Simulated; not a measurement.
# AlGeF (triplet): PBE, r2SCAN, PBE0, B3LYP, CAM-B3LYP over vertical spin and charge gaps and displaced geometries, cc-pVDZ

How well do these functionals follow the top wave-function level for AlGeF (triplet) over vertical spin and charge gaps and displaced geometries?

Method: cc-pVDZ, all electrons in the functionals; program: unnamed code, Gaussian basis.

Plan: PBE, r2SCAN, PBE0, B3LYP, CAM-B3LYP, at charge 0, triplet; charge 0, singlet; charge 0, quintet; charge 1, doublet; charge 1, quartet; displaced geometry v1; displaced geometry v2 (not every functional at every point).

37 further runs of the same task are left out: 10 for a known fault of the program, 13 that didn't finish, 14 set aside as unsound or not needed. Runs told in other sessions of the task aren't counted.

### 1 The system

The geometry is a PBE0/def2-TZVP stationary point (not a proven minimum). No spin-orbit coupling is included. The filled d shell of Ge may be among the frozen orbitals whatever the setting's name suggests.

3 atoms, charge 0, spin multiplicity 3.

Atoms are counted from 1 here; the program's logs count them from 0.

Bond lengths: F1–Al2 1.648 Å, Al2–Ge3 2.413 Å. Angles: F1–Al2–Ge3 180.0°.

No dispersion term is added. B3LYP takes the VWN-RPA correlation.

The geometry shown and the zero of energy belong to the point charge 0, triplet. The yardstick, UCCSDT(Q), and other wave-function levels (R restricted, U unrestricted, valence and pair active spaces) come from earlier runs.

### 2 PBE, charge 0, triplet

Input file in.yaml:

```yaml
crystal:
  periodic: [false, false, false]
  atoms:
    - {symbol: F, position_ang: [0.000000, 0.000000, -1.903100]}
    - {symbol: Al, position_ang: [0.000000, 0.000000, -0.254900]}
    - {symbol: Ge, position_ang: [0.000000, 0.000000, 2.158000]}
basis:
  gaussian: {orbitals: cc-pVDZ}
magnetization: {spin_polarized: true, initial_magnetization: 2}
hamiltonian: {xc: {name: PBE}}
output: {orbitals: {seedname: orbitals}}
```

Launch:

```
dft run in.yaml --threads 1 --pin off --events-out ev --progress --plain --max-ram 2393MiB
```

Standard output, cut to the lines that bear on the results:

```text
Functional definition: PBE
  name "PBE"
  cite "Perdew, Burke & Ernzerhof, Phys. Rev. Lett. 77, 3865 (1996) doi:10.1103/PhysRevLett.77.3865"
  parent pbe
[...]
764 factors; their error is unknown
[...]
mean field -65816.94892919 eV, -2418.7282608174 hartree, gradient 1.9e-5 eV, S^2 2.002670; 0 other end points of the search recorded, 0 dependent functions left out
reference -65816.94896396 eV, -2418.7282620952 hartree; 28, 26 occupied and 31, 33 virtual orbitals, 764 factors
Total energy: -65816.94896396 eV, -2418.7282620952 hartree
```

It took 2.9 s on 1 thread of Arm Neoverse N1, shared host.

From the report: ⟨S²⟩ of the determinant 2.003 (pure triplet: 2.00).

### 3 PBE, charge 0, singlet

Edit in.yaml of step 2 so:

```diff
@@ -8,3 +8,3 @@
   gaussian: {orbitals: cc-pVDZ}
-magnetization: {spin_polarized: true, initial_magnetization: 2}
+magnetization: {spin_polarized: true, initial_magnetization: 0}
 hamiltonian: {xc: {name: PBE}}
```

The command is unchanged.

Standard output, cut to the lines that bear on the results:

```text
Functional definition: PBE
  name "PBE"
  cite "Perdew, Burke & Ernzerhof, Phys. Rev. Lett. 77, 3865 (1996) doi:10.1103/PhysRevLett.77.3865"
  parent pbe
[...]
764 factors; their error is unknown
[...]
mean field -65816.71815848 eV, -2418.7197801502 hartree, gradient 2.7e-5 eV, S^2 1.004947; 11 other end points of the search recorded, 0 dependent functions left out
reference -65816.71819164 eV, -2418.7197813689 hartree; 27, 27 occupied and 32, 32 virtual orbitals, 764 factors
Total energy: -65816.71819164 eV, -2418.7197813689 hartree
```

Wall time 23 s (1 thread of Arm Neoverse N1, shared host).

From the report: ⟨S²⟩ of the determinant 1.005 (pure singlet: 0.00). The determinant of PBE (⟨S²⟩ 1.00) is far from a pure spin state, so its energy mixes those of several spin states; that is harmless only where they are near-degenerate.

From charge 0, triplet: +5.3 kcal/mol.

### 4 PBE, charge 0, quintet

Edit in.yaml of step 3 so:

```diff
@@ -8,3 +8,3 @@
   gaussian: {orbitals: cc-pVDZ}
-magnetization: {spin_polarized: true, initial_magnetization: 0}
+magnetization: {spin_polarized: true, initial_magnetization: 4}
 hamiltonian: {xc: {name: PBE}}
```

Same command.

Standard output, cut to the lines that bear on the results:

```text
Functional definition: PBE
  name "PBE"
  cite "Perdew, Burke & Ernzerhof, Phys. Rev. Lett. 77, 3865 (1996) doi:10.1103/PhysRevLett.77.3865"
  parent pbe
[...]
764 factors; their error is unknown
[...]
mean field -65813.73515212 eV, -2418.6101566885 hartree, gradient 1.2e-5 eV, S^2 6.002582; 4 other end points of the search recorded, 0 dependent functions left out
reference -65813.73518771 eV, -2418.6101579966 hartree; 29, 25 occupied and 30, 34 virtual orbitals, 764 factors
Total energy: -65813.73518771 eV, -2418.6101579966 hartree
```

Run time: 7.5 s. Hardware: 1 thread of Arm Neoverse N1, shared host.

From the report: ⟨S²⟩ of the determinant 6.003 (pure quintet: 6.00).

From charge 0, triplet: +74.1 kcal/mol.

### 5 PBE, charge 1, doublet

Edit in.yaml of step 4 so:

```diff
@@ -8,3 +8,4 @@
   gaussian: {orbitals: cc-pVDZ}
-magnetization: {spin_polarized: true, initial_magnetization: 4}
+total_charge: 1
+magnetization: {spin_polarized: true, initial_magnetization: 1}
 hamiltonian: {xc: {name: PBE}}
```

Launched as before.

Standard output, cut to the lines that bear on the results:

```text
Functional definition: PBE
  name "PBE"
  cite "Perdew, Burke & Ernzerhof, Phys. Rev. Lett. 77, 3865 (1996) doi:10.1103/PhysRevLett.77.3865"
  parent pbe
[...]
764 factors; their error is unknown
[...]
mean field -65809.08527686 eV, -2418.4392769246 hartree, gradient 1.1e-5 eV, S^2 0.751952; 4 other end points of the search recorded, 0 dependent functions left out
reference -65809.08531384 eV, -2418.4392782834 hartree; 27, 26 occupied and 32, 33 virtual orbitals, 764 factors
Total energy: -65809.08531384 eV, -2418.4392782834 hartree
```

Run time: 5.5 s. Hardware: 1 thread of Arm Neoverse N1, shared host.

From the report: ⟨S²⟩ of the determinant 0.752 (pure doublet: 0.75).

From charge 0, triplet: +181.3 kcal/mol.

### 6 PBE, charge 1, quartet

Edit in.yaml of step 5 so:

```diff
@@ -9,3 +9,3 @@
 total_charge: 1
-magnetization: {spin_polarized: true, initial_magnetization: 1}
+magnetization: {spin_polarized: true, initial_magnetization: 3}
 hamiltonian: {xc: {name: PBE}}
```

The command is unchanged.

Standard output, cut to the lines that bear on the results:

```text
Functional definition: PBE
  name "PBE"
  cite "Perdew, Burke & Ernzerhof, Phys. Rev. Lett. 77, 3865 (1996) doi:10.1103/PhysRevLett.77.3865"
  parent pbe
[...]
764 factors; their error is unknown
[...]
mean field -65807.61611844 eV, -2418.3852863484 hartree, gradient 4.1e-5 eV, S^2 3.751619; 0 other end points of the search recorded, 0 dependent functions left out
reference -65807.61615765 eV, -2418.3852877892 hartree; 28, 25 occupied and 31, 34 virtual orbitals, 764 factors
Total energy: -65807.61615765 eV, -2418.3852877892 hartree
```

Run time: 3.1 s. Hardware: 1 thread of Arm Neoverse N1, shared host.

From the report: ⟨S²⟩ of the determinant 3.752 (pure quartet: 3.75).

From charge 0, triplet: +215.2 kcal/mol.

### 7 PBE, displaced geometry v1

Input file in.yaml:

```yaml
crystal:
  periodic: [false, false, false]
  atoms:
    - {symbol: F, position_ang: [-0.015433, -0.009008, -1.881460]}
    - {symbol: Al, position_ang: [-0.016266, -0.025151, -0.244413]}
    - {symbol: Ge, position_ang: [0.031698, 0.034159, 2.125873]}
basis:
  gaussian: {orbitals: cc-pVDZ}
magnetization: {spin_polarized: true, initial_magnetization: 2}
hamiltonian: {xc: {name: PBE}}
output: {orbitals: {seedname: orbitals}}
```

The command is unchanged.

Standard output, cut to the lines that bear on the results:

```text
Functional definition: PBE
  name "PBE"
  cite "Perdew, Burke & Ernzerhof, Phys. Rev. Lett. 77, 3865 (1996) doi:10.1103/PhysRevLett.77.3865"
  parent pbe
[...]
764 factors; their error is unknown
[...]
mean field -65816.90913879 eV, -2418.7267985472 hartree, gradient 8.5e-5 eV, S^2 2.002676; 0 other end points of the search recorded, 0 dependent functions left out
reference -65816.90917349 eV, -2418.7267998225 hartree; 28, 26 occupied and 31, 33 virtual orbitals, 764 factors
Total energy: -65816.90917349 eV, -2418.7267998225 hartree
```

Wall time 3.1 s (1 thread of Arm Neoverse N1, shared host).

From the report: ⟨S²⟩ of the determinant 2.003 (pure triplet: 2.00).

From charge 0, triplet: +0.9 kcal/mol.

### 8 PBE, displaced geometry v2

Input file in.yaml:

```yaml
crystal:
  periodic: [false, false, false]
  atoms:
    - {symbol: F, position_ang: [0.084376, 0.005225, -1.908102]}
    - {symbol: Al, position_ang: [-0.080498, 0.013599, -0.248309]}
    - {symbol: Ge, position_ang: [-0.003878, -0.018825, 2.156411]}
basis:
  gaussian: {orbitals: cc-pVDZ}
magnetization: {spin_polarized: true, initial_magnetization: 2}
hamiltonian: {xc: {name: PBE}}
output: {orbitals: {seedname: orbitals}}
```

Launched as before.

Standard output, cut to the lines that bear on the results:

```text
Functional definition: PBE
  name "PBE"
  cite "Perdew, Burke & Ernzerhof, Phys. Rev. Lett. 77, 3865 (1996) doi:10.1103/PhysRevLett.77.3865"
  parent pbe
[...]
764 factors; their error is unknown
[...]
mean field -65816.97127021 eV, -2418.7290818346 hartree, gradient 1.9e-5 eV, S^2 2.002678; 0 other end points of the search recorded, 0 dependent functions left out
reference -65816.97130538 eV, -2418.7290831273 hartree; 28, 26 occupied and 31, 33 virtual orbitals, 764 factors
Total energy: -65816.97130538 eV, -2418.7290831273 hartree
```

Run time: 2.9 s. Hardware: 1 thread of Arm Neoverse N1, shared host.

From the report: ⟨S²⟩ of the determinant 2.003 (pure triplet: 2.00).

From charge 0, triplet: -0.5 kcal/mol.

### 9 r2SCAN, charge 0, triplet

Input file in.yaml:

```yaml
crystal:
  periodic: [false, false, false]
  atoms:
    - {symbol: F, position_ang: [0.000000, 0.000000, -1.903100]}
    - {symbol: Al, position_ang: [0.000000, 0.000000, -0.254900]}
    - {symbol: Ge, position_ang: [0.000000, 0.000000, 2.158000]}
basis:
  gaussian: {orbitals: cc-pVDZ}
magnetization: {spin_polarized: true, initial_magnetization: 2}
hamiltonian: {xc: {name: r2SCAN}}
output: {forces: true}
```

Launched as before.

Standard output:

```text
Functional definition: r2SCAN
  name "r2SCAN"
  cite "Furness, Kaplan, Ning, Perdew & Sun, J. Phys. Chem. Lett. 11, 8208 (2020) doi:10.1021/acs.jpclett.0c02405"
  cite "Furness, Kaplan, Ning, Perdew & Sun, J. Phys. Chem. Lett. 11, 9248 (2020) doi:10.1021/acs.jpclett.0c03077"
  parent r2scan
  parameter k0 = 0.174
  parameter k1 = 0.065
  parameter a1 = 4.9479
  exchange = r2scan_x(k0 = k0, k1 = k1, a1 = a1)
  correlation = r2scan_c
764 factors; their error is unknown
mean field evaluation 1: about -65827.4309 eV, gradient 2.5e1 eV
mean field evaluation 2: about -65816.7112 eV, gradient 6.2e1 eV
mean field evaluation 4: about -65829.2862 eV, gradient 5.0e0 eV
mean field evaluation 8: about -65829.5258 eV, gradient 8.3e-2 eV
mean field evaluation 16: about -65829.5259 eV, gradient 7.2e-5 eV
mean field -65829.52586378 eV, -2419.1904546385 hartree, gradient 7.1e-5 eV, S^2 2.007594; 0 other end points of the search recorded, 0 dependent functions left out
the calculation of the forces begins
reference -65829.52587778 eV, -2419.1904551533 hartree; 28, 26 occupied and 31, 33 virtual orbitals, 764 factors
Total energy: -65829.52587778 eV, -2419.1904551533 hartree
Atom 0 at     0.000000     0.000000    -1.903100 Å, force     0.000000     0.000000    -1.396825 eV/Å
Atom 1 at     0.000000     0.000000    -0.254900 Å, force    -0.000000    -0.000000     1.390411 eV/Å
Atom 2 at     0.000000     0.000000     2.158000 Å, force     0.000000     0.000000     0.006414 eV/Å
Dipole moment:     0.000000    -0.000000    -0.023602 e Å
```

Run time: 11 s. Hardware: 1 thread of Arm Neoverse N1, shared host.

From the report: ⟨S²⟩ of the determinant 2.008 (pure triplet: 2.00).

### 10 r2SCAN, charge 0, singlet

Edit in.yaml of step 9 so:

```diff
@@ -8,4 +8,3 @@
   gaussian: {orbitals: cc-pVDZ}
-magnetization: {spin_polarized: true, initial_magnetization: 2}
+magnetization: {spin_polarized: true, initial_magnetization: 0}
 hamiltonian: {xc: {name: r2SCAN}}
-output: {forces: true}
```

The command is unchanged.

Standard output, cut to the lines that bear on the results:

```text
Functional definition: r2SCAN
  name "r2SCAN"
  cite "Furness, Kaplan, Ning, Perdew & Sun, J. Phys. Chem. Lett. 11, 8208 (2020) doi:10.1021/acs.jpclett.0c02405"
  cite "Furness, Kaplan, Ning, Perdew & Sun, J. Phys. Chem. Lett. 11, 9248 (2020) doi:10.1021/acs.jpclett.0c03077"
  parent r2scan
[...]
764 factors; their error is unknown
[...]
mean field -65829.33356830 eV, -2419.1833879099 hartree, gradient 5.0e-5 eV, S^2 1.010518; 7 other end points of the search recorded, 0 dependent functions left out
reference -65829.33358190 eV, -2419.1833884098 hartree; 27, 27 occupied and 32, 32 virtual orbitals, 764 factors
Total energy: -65829.33358190 eV, -2419.1833884098 hartree
```

It took 46 s on 1 thread of Arm Neoverse N1, shared host.

From the report: ⟨S²⟩ of the determinant 1.011 (pure singlet: 0.00). The determinant of r2SCAN (⟨S²⟩ 1.01) is far from a pure spin state, so its energy mixes those of several spin states; that is harmless only where they are near-degenerate.

From charge 0, triplet: +4.4 kcal/mol.

### 11 r2SCAN, charge 0, quintet

Edit in.yaml of step 10 so:

```diff
@@ -8,3 +8,4 @@
   gaussian: {orbitals: cc-pVDZ}
-magnetization: {spin_polarized: true, initial_magnetization: 0}
+magnetization: {spin_polarized: true, initial_magnetization: 4}
 hamiltonian: {xc: {name: r2SCAN}}
+output: {forces: true}
```

Launched as before.

Standard output:

```text
Functional definition: r2SCAN
  name "r2SCAN"
  cite "Furness, Kaplan, Ning, Perdew & Sun, J. Phys. Chem. Lett. 11, 8208 (2020) doi:10.1021/acs.jpclett.0c02405"
  cite "Furness, Kaplan, Ning, Perdew & Sun, J. Phys. Chem. Lett. 11, 9248 (2020) doi:10.1021/acs.jpclett.0c03077"
  parent r2scan
  parameter k0 = 0.174
  parameter k1 = 0.065
  parameter a1 = 4.9479
  exchange = r2scan_x(k0 = k0, k1 = k1, a1 = a1)
  correlation = r2scan_c
764 factors; their error is unknown
mean field evaluation 1: about -65824.3752 eV, gradient 2.4e1 eV
mean field evaluation 2: about -65800.5654 eV, gradient 8.5e1 eV
mean field evaluation 4: about -65826.2800 eV, gradient 4.0e0 eV
mean field evaluation 8: about -65826.4509 eV, gradient 1.3e-1 eV
mean field evaluation 16: about -65826.4228 eV, gradient 4.4e-5 eV
mean field -65826.42279902 eV, -2419.0764191121 hartree, gradient 4.3e-5 eV, S^2 6.004389; 3 other end points of the search recorded, 0 dependent functions left out
the calculation of the forces begins
reference -65826.42281319 eV, -2419.0764196329 hartree; 29, 25 occupied and 30, 34 virtual orbitals, 764 factors
Total energy: -65826.42281319 eV, -2419.0764196329 hartree
Atom 0 at     0.000000     0.000000    -1.903100 Å, force    -0.000000    -0.000000    -1.994135 eV/Å
Atom 1 at     0.000000     0.000000    -0.254900 Å, force    -0.000000     0.000000     1.008193 eV/Å
Atom 2 at     0.000000     0.000000     2.158000 Å, force     0.000000    -0.000000     0.985943 eV/Å
Dipole moment:     0.000000    -0.000000     0.346812 e Å
```

It took 21 s on 1 thread of Arm Neoverse N1, shared host.

From the report: ⟨S²⟩ of the determinant 6.004 (pure quintet: 6.00).

From charge 0, triplet: +71.6 kcal/mol.

### 12 r2SCAN, charge 1, doublet

Edit in.yaml of step 11 so:

```diff
@@ -8,4 +8,4 @@
   gaussian: {orbitals: cc-pVDZ}
-magnetization: {spin_polarized: true, initial_magnetization: 4}
+total_charge: 1
+magnetization: {spin_polarized: true, initial_magnetization: 1}
 hamiltonian: {xc: {name: r2SCAN}}
-output: {forces: true}
```

Same command.

Standard output, cut to the lines that bear on the results:

```text
Functional definition: r2SCAN
  name "r2SCAN"
  cite "Furness, Kaplan, Ning, Perdew & Sun, J. Phys. Chem. Lett. 11, 8208 (2020) doi:10.1021/acs.jpclett.0c02405"
  cite "Furness, Kaplan, Ning, Perdew & Sun, J. Phys. Chem. Lett. 11, 9248 (2020) doi:10.1021/acs.jpclett.0c03077"
  parent r2scan
[...]
764 factors; their error is unknown
[...]
mean field -65821.48260107 eV, -2418.8948701859 hartree, gradient 7.5e-6 eV, S^2 0.754511; 2 other end points of the search recorded, 0 dependent functions left out
reference -65821.48261614 eV, -2418.8948707396 hartree; 27, 26 occupied and 32, 33 virtual orbitals, 764 factors
Total energy: -65821.48261614 eV, -2418.8948707396 hartree
```

It took 19 s on 1 thread of Arm Neoverse N1, shared host.

From the report: ⟨S²⟩ of the determinant 0.755 (pure doublet: 0.75).

From charge 0, triplet: +185.5 kcal/mol.

### 13 r2SCAN, charge 1, quartet

Edit in.yaml of step 12 so:

```diff
@@ -9,3 +9,3 @@
 total_charge: 1
-magnetization: {spin_polarized: true, initial_magnetization: 1}
+magnetization: {spin_polarized: true, initial_magnetization: 3}
 hamiltonian: {xc: {name: r2SCAN}}
```

Same command.

Standard output, cut to the lines that bear on the results:

```text
Functional definition: r2SCAN
  name "r2SCAN"
  cite "Furness, Kaplan, Ning, Perdew & Sun, J. Phys. Chem. Lett. 11, 8208 (2020) doi:10.1021/acs.jpclett.0c02405"
  cite "Furness, Kaplan, Ning, Perdew & Sun, J. Phys. Chem. Lett. 11, 9248 (2020) doi:10.1021/acs.jpclett.0c03077"
  parent r2scan
[...]
764 factors; their error is unknown
[...]
mean field -65820.29637634 eV, -2418.8512772311 hartree, gradient 1.5e-5 eV, S^2 3.756368; 0 other end points of the search recorded, 0 dependent functions left out
reference -65820.29639218 eV, -2418.8512778133 hartree; 28, 25 occupied and 31, 34 virtual orbitals, 764 factors
Total energy: -65820.29639218 eV, -2418.8512778133 hartree
```

Run time: 11 s. Hardware: 1 thread of Arm Neoverse N1, shared host.

From the report: ⟨S²⟩ of the determinant 3.756 (pure quartet: 3.75).

From charge 0, triplet: +212.8 kcal/mol.

### 14 r2SCAN, displaced geometry v1

Input file in.yaml:

```yaml
crystal:
  periodic: [false, false, false]
  atoms:
    - {symbol: F, position_ang: [-0.015433, -0.009008, -1.881460]}
    - {symbol: Al, position_ang: [-0.016266, -0.025151, -0.244413]}
    - {symbol: Ge, position_ang: [0.031698, 0.034159, 2.125873]}
basis:
  gaussian: {orbitals: cc-pVDZ}
magnetization: {spin_polarized: true, initial_magnetization: 2}
hamiltonian: {xc: {name: r2SCAN}}
output: {forces: true}
```

Same command.

Standard output:

```text
Functional definition: r2SCAN
  name "r2SCAN"
  cite "Furness, Kaplan, Ning, Perdew & Sun, J. Phys. Chem. Lett. 11, 8208 (2020) doi:10.1021/acs.jpclett.0c02405"
  cite "Furness, Kaplan, Ning, Perdew & Sun, J. Phys. Chem. Lett. 11, 9248 (2020) doi:10.1021/acs.jpclett.0c03077"
  parent r2scan
  parameter k0 = 0.174
  parameter k1 = 0.065
  parameter a1 = 4.9479
  exchange = r2scan_x(k0 = k0, k1 = k1, a1 = a1)
  correlation = r2scan_c
764 factors; their error is unknown
mean field evaluation 1: about -65827.4084 eV, gradient 2.5e1 eV
mean field evaluation 2: about -65817.3626 eV, gradient 6.1e1 eV
mean field evaluation 4: about -65829.2925 eV, gradient 4.7e0 eV
mean field evaluation 8: about -65829.4997 eV, gradient 8.1e-2 eV
mean field evaluation 16: about -65829.4998 eV, gradient 3.3e-4 eV
mean field -65829.49981605 eV, -2419.1894974022 hartree, gradient 5.2e-5 eV, S^2 2.007780; 0 other end points of the search recorded, 0 dependent functions left out
the calculation of the forces begins
reference -65829.49983006 eV, -2419.1894979172 hartree; 28, 26 occupied and 31, 33 virtual orbitals, 764 factors
Total energy: -65829.49983006 eV, -2419.1894979172 hartree
Atom 0 at    -0.015433    -0.009008    -1.881460 Å, force    -0.007697     0.003152    -1.787284 eV/Å
Atom 1 at    -0.016266    -0.025151    -0.244413 Å, force     0.005849    -0.002792     1.402137 eV/Å
Atom 2 at     0.031698     0.034159     2.125873 Å, force     0.001849    -0.000360     0.385147 eV/Å
Dipole moment:    -0.008003    -0.013148    -0.034477 e Å
```

Wall time 12 s (1 thread of Arm Neoverse N1, shared host).

From the report: ⟨S²⟩ of the determinant 2.008 (pure triplet: 2.00).

From charge 0, triplet: +0.6 kcal/mol.

### 15 r2SCAN, displaced geometry v2

Input file in.yaml:

```yaml
crystal:
  periodic: [false, false, false]
  atoms:
    - {symbol: F, position_ang: [0.084376, 0.005225, -1.908102]}
    - {symbol: Al, position_ang: [-0.080498, 0.013599, -0.248309]}
    - {symbol: Ge, position_ang: [-0.003878, -0.018825, 2.156411]}
basis:
  gaussian: {orbitals: cc-pVDZ}
magnetization: {spin_polarized: true, initial_magnetization: 2}
hamiltonian: {xc: {name: r2SCAN}}
output: {forces: true}
```

Same command.

Standard output:

```text
Functional definition: r2SCAN
  name "r2SCAN"
  cite "Furness, Kaplan, Ning, Perdew & Sun, J. Phys. Chem. Lett. 11, 8208 (2020) doi:10.1021/acs.jpclett.0c02405"
  cite "Furness, Kaplan, Ning, Perdew & Sun, J. Phys. Chem. Lett. 11, 9248 (2020) doi:10.1021/acs.jpclett.0c03077"
  parent r2scan
  parameter k0 = 0.174
  parameter k1 = 0.065
  parameter a1 = 4.9479
  exchange = r2scan_x(k0 = k0, k1 = k1, a1 = a1)
  correlation = r2scan_c
764 factors; their error is unknown
mean field evaluation 1: about -65827.4348 eV, gradient 2.5e1 eV
mean field evaluation 2: about -65815.7149 eV, gradient 6.4e1 eV
mean field evaluation 4: about -65829.2644 eV, gradient 5.3e0 eV
mean field evaluation 8: about -65829.5410 eV, gradient 8.6e-2 eV
mean field evaluation 16: about -65829.5411 eV, gradient 2.7e-4 eV
mean field -65829.54111034 eV, -2419.1910149394 hartree, gradient 1.8e-5 eV, S^2 2.007617; 0 other end points of the search recorded, 0 dependent functions left out
the calculation of the forces begins
reference -65829.54112442 eV, -2419.1910154567 hartree; 28, 26 occupied and 31, 33 virtual orbitals, 764 factors
Total energy: -65829.54112442 eV, -2419.1910154567 hartree
Atom 0 at     0.084376     0.005225    -1.908102 Å, force     0.023905     0.003433    -0.757920 eV/Å
Atom 1 at    -0.080498     0.013599    -0.248309 Å, force     0.009391    -0.007524     0.689849 eV/Å
Atom 2 at    -0.003878    -0.018825     2.156411 Å, force    -0.033296     0.004091     0.068071 eV/Å
Dipole moment:    -0.048131     0.006838    -0.004542 e Å
```

Wall time 11 s (1 thread of Arm Neoverse N1, shared host).

From the report: ⟨S²⟩ of the determinant 2.008 (pure triplet: 2.00).

From charge 0, triplet: -0.4 kcal/mol.

[end of part 1 of 3]
